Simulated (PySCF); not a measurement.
# C3H5NSi (SMILES C#C[SiH2]N=C) at PBE/aug-cc-pVDZ

Aim: the vertical ionisation energy of C3H5NSi at PBE/aug-cc-pVDZ, from 2 runs. Input form: a Python script.

The calculation is run with PySCF 2.14.0.

## Step 1: The molecule

C3H5NSi: 10 atoms, total charge 0, spin state singlet. As SMILES, `C#C[SiH2]N=C`. The shape is that of a GFN2-xTB optimisation. This is one conformer, not always the lowest.

Bond lengths: C1–C2 1.203 Å, C2–Si3 1.856 Å, Si3–N4 1.727 Å, N4–C5 1.245 Å, C1–H6 1.053 Å, Si3–H7 1.462 Å, Si3–H8 1.462 Å, C5–H9 1.089 Å, C5–H10 1.095 Å. Some angles: C1–C2–Si3 176.8°, C2–Si3–N4 115.8°, Si3–N4–C5 134.2°, C2–C1–H6 178.9°, C2–Si3–H7 109.0°, C2–Si3–H8 109.2°, N4–Si3–H7 103.7°, N4–Si3–H8 103.8°, N4–C5–H9 119.4°, N4–C5–H10 124.8°.

## Step 2: A single-point energy at PBE/aug-cc-pVDZ

Input file start.xyz:

```xyz
10
C3H5NSi
C      0.878710    -0.733590     2.284600
C      0.567370    -0.872850     1.131300
Si     0.070000    -0.986000    -0.653650
N     -0.528930     0.472050    -1.359800
C     -0.718360     1.627670    -0.935920
H      1.158840    -0.630260     3.294070
H      1.250060    -1.302120    -1.457200
H     -1.047390    -1.920310    -0.782290
H     -1.116240     2.385300    -1.608710
H     -0.514070     1.960110     0.087590
```

Input file run.py:

```python
from pyscf import gto, dft

mol = gto.M(
    atom='start.xyz',
    basis='aug-cc-pvdz',
    max_memory=1860,
    verbose=4,
)

myscf = dft.RKS(mol, xc='pbe')
myscf.grids.level = 5
myscf.conv_tol = 1e-10
myscf.kernel()
if not myscf.converged:
    myscf = myscf.newton().run(myscf.mo_coeff, myscf.mo_occ)

etot = myscf.e_tot
print(f'total energy: {etot:.8f} hartree')
```

Run with:

```console
$ OMP_NUM_THREADS=1 python run.py
```

What it wrote:

```text
PySCF version 2.14.0

[INPUT] num. atoms = 10
[INPUT] num. electrons = 44
[INPUT] charge = 0
[INPUT] spin (= nelec alpha-beta = 2S) = 0
[INPUT] symmetry False subgroup None
[INPUT] Mole.unit = angstrom
[INPUT] Symbol           X                Y                Z      unit          X                Y                Z       unit  Magmom
[INPUT]  1 C      0.878710000000  -0.733590000000   2.284600000000 AA    1.660521242917  -1.386284187720   4.317268304181 Bohr   0.0
[INPUT]  2 C      0.567370000000  -0.872850000000   1.131300000000 AA    1.072173911294  -1.649447447827   2.137847164720 Bohr   0.0
[INPUT]  3 Si     0.070000000000  -0.986000000000  -0.653650000000 AA    0.132280828720  -1.863269958821  -1.235219481322 Bohr   0.0
[INPUT]  4 N     -0.528930000000   0.472050000000  -1.359800000000 AA   -0.999532839066   0.892045217101  -2.569649584184 Bohr   0.0
[INPUT]  5 C     -0.718360000000   1.627670000000  -0.935920000000 AA   -1.357503658843   3.075850521171  -1.768632474503 Bohr   0.0
[INPUT]  6 H      1.158840000000  -0.630260000000   3.294070000000 AA    2.189890222191  -1.191018787268   6.224890135146 Bohr   0.0
[INPUT]  7 H      1.250060000000  -1.302120000000  -1.457200000000 AA    2.362271039274  -2.460650181319  -2.753708908716 Bohr   0.0
[INPUT]  8 H     -1.047390000000  -1.920310000000  -0.782290000000 AA   -1.979280245608  -3.628859974264  -1.478313849986 Bohr   0.0
[INPUT]  9 H     -1.116240000000   2.385300000000  -1.608710000000 AA   -2.109387889285   4.507563724925  -3.040021313849 Bohr   0.0
[INPUT] 10 H     -0.514070000000   1.960110000000   0.087590000000 AA   -0.971451508855   3.704071074021   0.165521111251 Bohr   0.0

nuclear repulsion = 185.860780624766
number of shells = 65
number of NR pGTOs = 245
number of NR cGTOs = 164
basis = aug-cc-pvdz
ecp = {}

******** <class 'pyscf.dft.rks.RKS'> ********
method = RKS
initial guess = minao
damping factor = 0
level_shift factor = 0
DIIS = <class 'pyscf.scf.diis.CDIIS'>
diis_start_cycle = 1
diis_space = 8
diis_damp = 0
SCF conv_tol = 1e-10
SCF conv_tol_grad = None
SCF max_cycles = 50
direct_scf = True
direct_scf_tol = 1e-13
XC library pyscf.dft.libxc version 7.0.0
    S. Lehtola, C. Steigemann, M. J.T. Oliveira, and M. A.L. Marques.,  SoftwareX 7, 1–5 (2018)
XC functionals = pbe
    J. P. Perdew, K. Burke, and M. Ernzerhof.,  Phys. Rev. Lett. 77, 3865 (1996)
    J. P. Perdew, K. Burke, and M. Ernzerhof.,  Phys. Rev. Lett. 78, 1396 (1997)
    J. P. Perdew, K. Burke, and M. Ernzerhof.,  Phys. Rev. Lett. 77, 3865 (1996)
    J. P. Perdew, K. Burke, and M. Ernzerhof.,  Phys. Rev. Lett. 78, 1396 (1997)
radial grids:
    Treutler-Ahlrichs [JCP 102, 346 (1995); DOI:10.1063/1.469408] (M4) radial grids

becke partition: Becke, JCP 88, 2547 (1988); DOI:10.1063/1.454033
pruning grids: <function nwchem_prune>
grids dens level: 5
symmetrized grids: False
atomic radii adjust function: <function treutler_atomic_radii_adjust>
small_rho_cutoff = 0
Set gradient conv threshold to 1e-05
Initial guess from minao.
tot grids = 332304
init E= -461.520480157333
  HOMO = -0.2851317754502  LUMO = -0.120808838837961  gap/eV = 4.47145
cycle= 1 E= -461.046930534656  delta_E= 0.474  |g|= 0.545  |ddm|= 12.9
  HOMO = -0.113545987287185  LUMO = -0.018315440317433  gap/eV = 2.59136
cycle= 2 E= -460.823084160791  delta_E= 0.224  |g|= 1.07  |ddm|= 3.28
  HOMO = -0.222581885546802  LUMO = -0.0756128293742093  gap/eV = 3.99923
cycle= 3 E= -461.103800383985  delta_E= -0.281  |g|= 0.303  |ddm|= 1.62
  HOMO = -0.213587612480456  LUMO = -0.0770761679878342  gap/eV = 3.71467
cycle= 4 E= -461.126501497499  delta_E= -0.0227  |g|= 0.0583  |ddm|= 0.476
  HOMO = -0.211569509377107  LUMO = -0.0758115472663543  gap/eV = 3.69416
cycle= 5 E= -461.126426926968  delta_E= 7.46e-05  |g|= 0.065  |ddm|= 0.144
  HOMO = -0.211953541913437  LUMO = -0.0755020798189783  gap/eV = 3.71303
cycle= 6 E= -461.127517626615  delta_E= -0.00109  |g|= 0.00909  |ddm|= 0.0954
  HOMO = -0.212246830633776  LUMO = -0.0760786349226334  gap/eV = 3.70533
cycle= 7 E= -461.12754317838  delta_E= -2.56e-05  |g|= 0.00241  |ddm|= 0.031
  HOMO = -0.211974451278057  LUMO = -0.0757132701079932  gap/eV = 3.70786
cycle= 8 E= -461.127544892104  delta_E= -1.71e-06  |g|= 0.00061  |ddm|= 0.00666
  HOMO = -0.212009551249682  LUMO = -0.0757597935714411  gap/eV = 3.70754
cycle= 9 E= -461.127545014627  delta_E= -1.23e-07  |g|= 0.000102  |ddm|= 0.0021
  HOMO = -0.212016441076358  LUMO = -0.0757665349622063  gap/eV = 3.70755
cycle= 10 E= -461.127545017732  delta_E= -3.1e-09  |g|= 2.2e-05  |ddm|= 0.000265
  HOMO = -0.212016117780004  LUMO = -0.0757664464374432  gap/eV = 3.70754
cycle= 11 E= -461.127545017906  delta_E= -1.74e-10  |g|= 3.44e-06  |ddm|= 7.11e-05
  HOMO = -0.212016616781138  LUMO = -0.0757667338937007  gap/eV = 3.70755
cycle= 12 E= -461.12754501791  delta_E= -4.32e-12  |g|= 1.96e-06  |ddm|= 1.62e-05
  HOMO = -0.212015918375575  LUMO = -0.0757663228041512  gap/eV = 3.70754
Extra cycle  E= -461.127545017904  delta_E= 6.03e-12  |g|= 4.99e-06  |ddm|= 1.34e-05
converged SCF energy = -461.127545017904
total energy: -461.12754502 hartree
```

Run time: 60 s. Hardware: 1 thread of Arm Neoverse V1, shared host; peak memory 1.3 GiB.

## Step 3: The doublet cation at the same level

Input file input.py:

```python
from pyscf import gto, dft

molecule = gto.M(
    atom=[
    ('C', (0.878710, -0.733590, 2.284600)),
    ('C', (0.567370, -0.872850, 1.131300)),
    ('Si', (0.070000, -0.986000, -0.653650)),
    ('N', (-0.528930, 0.472050, -1.359800)),
    ('C', (-0.718360, 1.627670, -0.935920)),
    ('H', (1.158840, -0.630260, 3.294070)),
    ('H', (1.250060, -1.302120, -1.457200)),
    ('H', (-1.047390, -1.920310, -0.782290)),
    ('H', (-1.116240, 2.385300, -1.608710)),
    ('H', (-0.514070, 1.960110, 0.087590)),
],
    charge=1,
    spin=1,
    verbose=4,
    max_memory=1860,
    basis='aug-cc-pvdz',
)

myscf = dft.UKS(molecule)
myscf.xc = 'pbe'
myscf.conv_tol = 1e-10
myscf.grids.level = 5
myscf.kernel()
if not myscf.converged:
    myscf = myscf.newton().run(myscf.mo_coeff, myscf.mo_occ)

e_tot = myscf.e_tot
print('Final energy', e_tot)
```

Run with:

```console
$ OMP_NUM_THREADS=1 python input.py
```

What it wrote:

```text
PySCF version 2.14.0

[INPUT] num. atoms = 10
[INPUT] num. electrons = 43
[INPUT] charge = 1
[INPUT] spin (= nelec alpha-beta = 2S) = 1
[INPUT] symmetry False subgroup None
[INPUT] Mole.unit = angstrom
[INPUT] Symbol           X                Y                Z      unit          X                Y                Z       unit  Magmom
[INPUT]  1 C      0.878710000000  -0.733590000000   2.284600000000 AA    1.660521242917  -1.386284187720   4.317268304181 Bohr   0.0
[INPUT]  2 C      0.567370000000  -0.872850000000   1.131300000000 AA    1.072173911294  -1.649447447827   2.137847164720 Bohr   0.0
[INPUT]  3 Si     0.070000000000  -0.986000000000  -0.653650000000 AA    0.132280828720  -1.863269958821  -1.235219481322 Bohr   0.0
[INPUT]  4 N     -0.528930000000   0.472050000000  -1.359800000000 AA   -0.999532839066   0.892045217101  -2.569649584184 Bohr   0.0
[INPUT]  5 C     -0.718360000000   1.627670000000  -0.935920000000 AA   -1.357503658843   3.075850521171  -1.768632474503 Bohr   0.0
[INPUT]  6 H      1.158840000000  -0.630260000000   3.294070000000 AA    2.189890222191  -1.191018787268   6.224890135146 Bohr   0.0
[INPUT]  7 H      1.250060000000  -1.302120000000  -1.457200000000 AA    2.362271039274  -2.460650181319  -2.753708908716 Bohr   0.0
[INPUT]  8 H     -1.047390000000  -1.920310000000  -0.782290000000 AA   -1.979280245608  -3.628859974264  -1.478313849986 Bohr   0.0
[INPUT]  9 H     -1.116240000000   2.385300000000  -1.608710000000 AA   -2.109387889285   4.507563724925  -3.040021313849 Bohr   0.0
[INPUT] 10 H     -0.514070000000   1.960110000000   0.087590000000 AA   -0.971451508855   3.704071074021   0.165521111251 Bohr   0.0

nuclear repulsion = 185.860780624766
number of shells = 65
number of NR pGTOs = 245
number of NR cGTOs = 164
basis = aug-cc-pvdz
ecp = {}

******** <class 'pyscf.dft.uks.UKS'> ********
method = UKS
initial guess = minao
damping factor = 0
level_shift factor = 0
DIIS = <class 'pyscf.scf.diis.CDIIS'>
diis_start_cycle = 1
diis_space = 8
diis_damp = 0
SCF conv_tol = 1e-10
SCF conv_tol_grad = None
SCF max_cycles = 50
direct_scf = True
direct_scf_tol = 1e-13
number electrons alpha = 22  beta = 21
XC library pyscf.dft.libxc version 7.0.0
    S. Lehtola, C. Steigemann, M. J.T. Oliveira, and M. A.L. Marques.,  SoftwareX 7, 1–5 (2018)
XC functionals = pbe
    J. P. Perdew, K. Burke, and M. Ernzerhof.,  Phys. Rev. Lett. 77, 3865 (1996)
    J. P. Perdew, K. Burke, and M. Ernzerhof.,  Phys. Rev. Lett. 78, 1396 (1997)
    J. P. Perdew, K. Burke, and M. Ernzerhof.,  Phys. Rev. Lett. 77, 3865 (1996)
    J. P. Perdew, K. Burke, and M. Ernzerhof.,  Phys. Rev. Lett. 78, 1396 (1997)
radial grids:
    Treutler-Ahlrichs [JCP 102, 346 (1995); DOI:10.1063/1.469408] (M4) radial grids

becke partition: Becke, JCP 88, 2547 (1988); DOI:10.1063/1.454033
pruning grids: <function nwchem_prune>
grids dens level: 5
symmetrized grids: False
atomic radii adjust function: <function treutler_atomic_radii_adjust>
small_rho_cutoff = 0
Set gradient conv threshold to 1e-05
tot grids = 332304
init E= -461.520480157333
[... the frontier-level lines of each cycle are left out ...]


cycle= 1 E= -460.728205107389  delta_E= 0.792  |g|= 0.297  |ddm|= 9.02
cycle= 2 E= -457.774478763809  delta_E= 2.95  |g|= 1.55  |ddm|= 2.85
cycle= 3 E= -460.766538859063  delta_E= -2.99  |g|= 0.22  |ddm|= 2.37
cycle= 4 E= -460.786135702189  delta_E= -0.0196  |g|= 0.153  |ddm|= 0.544
cycle= 5 E= -460.793652595537  delta_E= -0.00752  |g|= 0.0876  |ddm|= 0.286
cycle= 6 E= -460.796621532615  delta_E= -0.00297  |g|= 0.037  |ddm|= 0.123
cycle= 7 E= -460.797782258574  delta_E= -0.00116  |g|= 0.00924  |ddm|= 0.11
cycle= 8 E= -460.79783997905  delta_E= -5.77e-05  |g|= 0.00648  |ddm|= 0.032
cycle= 9 E= -460.79785978284  delta_E= -1.98e-05  |g|= 0.00288  |ddm|= 0.0124
cycle= 10 E= -460.79786246257  delta_E= -2.68e-06  |g|= 0.00219  |ddm|= 0.0127
cycle= 11 E= -460.797866978303  delta_E= -4.52e-06  |g|= 0.000217  |ddm|= 0.00549
cycle= 12 E= -460.797867026106  delta_E= -4.78e-08  |g|= 9.52e-05  |ddm|= 0.000968
cycle= 13 E= -460.797867035217  delta_E= -9.11e-09  |g|= 2.19e-05  |ddm|= 0.000264
cycle= 14 E= -460.797867035647  delta_E= -4.3e-10  |g|= 1.53e-05  |ddm|= 0.000108
cycle= 15 E= -460.797867035619  delta_E= 2.89e-11  |g|= 1.57e-05  |ddm|= 7.43e-05
cycle= 16 E= -460.797867035849  delta_E= -2.31e-10  |g|= 4.05e-06  |ddm|= 4.47e-05
cycle= 17 E= -460.797867035857  delta_E= -7.84e-12  |g|= 1.67e-06  |ddm|= 1.08e-05
Extra cycle  E= -460.797867035708  delta_E= 1.49e-10  |g|= 1.28e-05  |ddm|= 3.41e-05
converged SCF energy = -460.797867035708  <S^2> = 0.75522662  2S+1 = 2.0052198
Final energy -460.7978670357081
```

Run time: 2.4 min. Hardware: 1 thread of Arm Neoverse V1, shared host; peak memory 1.3 GiB.

## Step 4: Outcome

At PBE/aug-cc-pVDZ:

```
                                          quantity          value
                     singlet C3H5NSi: total energy  -461.12755 Eh
                    singlet C3H5NSi: dipole moment         1.47 D
                      singlet C3H5NSi: HOMO energy       -5.77 eV
                      singlet C3H5NSi: LUMO energy       -2.06 eV
                    singlet C3H5NSi: HOMO–LUMO gap        3.71 eV
                      doublet cation: total energy  -460.79787 Eh
doublet cation: HOMO energy (highest over α and β)      -12.22 eV
 doublet cation: LUMO energy (lowest over α and β)      -12.01 eV
                              doublet cation: ⟨S²⟩          0.755
vertical ionisation energy (to the doublet cation)       8.971 eV
```

Removing an electron at fixed nuclei costs 8.97 eV (866 kJ/mol). The negative HOMO energy of the first species, 5.77 eV, lies 3.20 eV below that difference. Mulliken charges (singlet C3H5NSi) run from -1.08 on C2 to +1.75 on C1; in a basis this large or diffuse they mean little. Mulliken charges (doublet cation) run from -0.95 on C2 to +1.81 on C1; in a basis this large or diffuse they mean little.
